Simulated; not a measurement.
# CdTe: the cost of one run

Program: an electronic-structure code. Level of theory: DFT PBEsol, scalar-relativistic, plane waves, PAW. These are calculated values, not measurements.

1 further run of the same task is left out (set aside as unsound or not needed).

### 1 The system as given

It takes space group P6_3mc (No. 186, hexagonal). The conventional cell has a = 4.585 Å, b = 4.585 Å, c = 7.519 Å, α = 90.00°, β = 90.00°, γ = 120.00°. Around Cd (site symmetry 3m) lie 4 Te at 2.81 to 2.82 Å. Around Te (site symmetry 3m) lie 4 Cd at 2.81 to 2.82 Å.

Structure file:

```cif
data_structure
_symmetry_space_group_name_H-M 'P 1'
_symmetry_Int_Tables_number 1
_cell_length_a 4.5847
_cell_length_b 4.5847
_cell_length_c 7.5193
_cell_angle_alpha 90.000
_cell_angle_beta 90.000
_cell_angle_gamma 120.000
_cell_volume 136.88
loop_
_atom_site_label
_atom_site_type_symbol
_atom_site_fract_x
_atom_site_fract_y
_atom_site_fract_z
_atom_site_occupancy
Cd1 Cd 0.33333 0.66667 0.00028 1
Cd2 Cd 0.66667 0.33333 0.50028 1
Te1 Te 0.33333 0.66667 0.37472 1
Te2 Te 0.66667 0.33333 0.87472 1
```

It goes back to an entry of the Materials Project, which need not be the stable form.

It is the result of an earlier relaxation at this level (volume 34.22 Å³/atom; gap on the mesh: 0.68 eV).

### 2 The scan

The energy is mapped over the lattice constants a and c of the conventional cell.

First coordinate, lattice constant a (and b): 5 values from 4.356 to 4.814 Å. Second coordinate, lattice constant c: 5 values from 6.92 to 8.12 Å.

Nothing else is relaxed (fractional coordinates fixed). Energies count from the relaxed crystal. Points are written as (first, second).

### 3 The run at (4.356 Å, 7.82 Å)

File input.yaml:

```yaml
crystal:
  lattice:
    - [4.3555, 0.0, 0.0]
    - [-2.17775, 3.7719736462, 0.0]
    - [0.0, 0.0, 7.8201]
  atoms:
    - { symbol: Cd, position: [0.3333333333, 0.6666666667, 0.000282962] }
    - { symbol: Cd, position: [0.6666666667, 0.3333333333, 0.500282962] }
    - { symbol: Te, position: [0.3333333333, 0.6666666667, 0.374717038] }
    - { symbol: Te, position: [0.6666666667, 0.3333333333, 0.874717038] }
basis:
  ecutwfc: 420
kpoints:
  mp_grid: { grid: [9, 9, 4] }
hamiltonian:
  xc: pbesol
  pseudopotentials: { kind: paw, paw: { folder: soft_1 } }
scf:
  occupations: { method: gaussian, width: 0.05 }
output:
  forces: true
  stress: true
  eigenvalues: true
```

Started as:

```bash
$ dft run input.yaml --threads 1 --pin off --max-ram 2048MiB --backend cpu --events-out ev --progress --plain --runs-dir out
```

Q: Estimate wall time and peak memory on 1 thread of Arm Neoverse N1, shared host.

About 38 s, with a peak of 0.42 GiB.
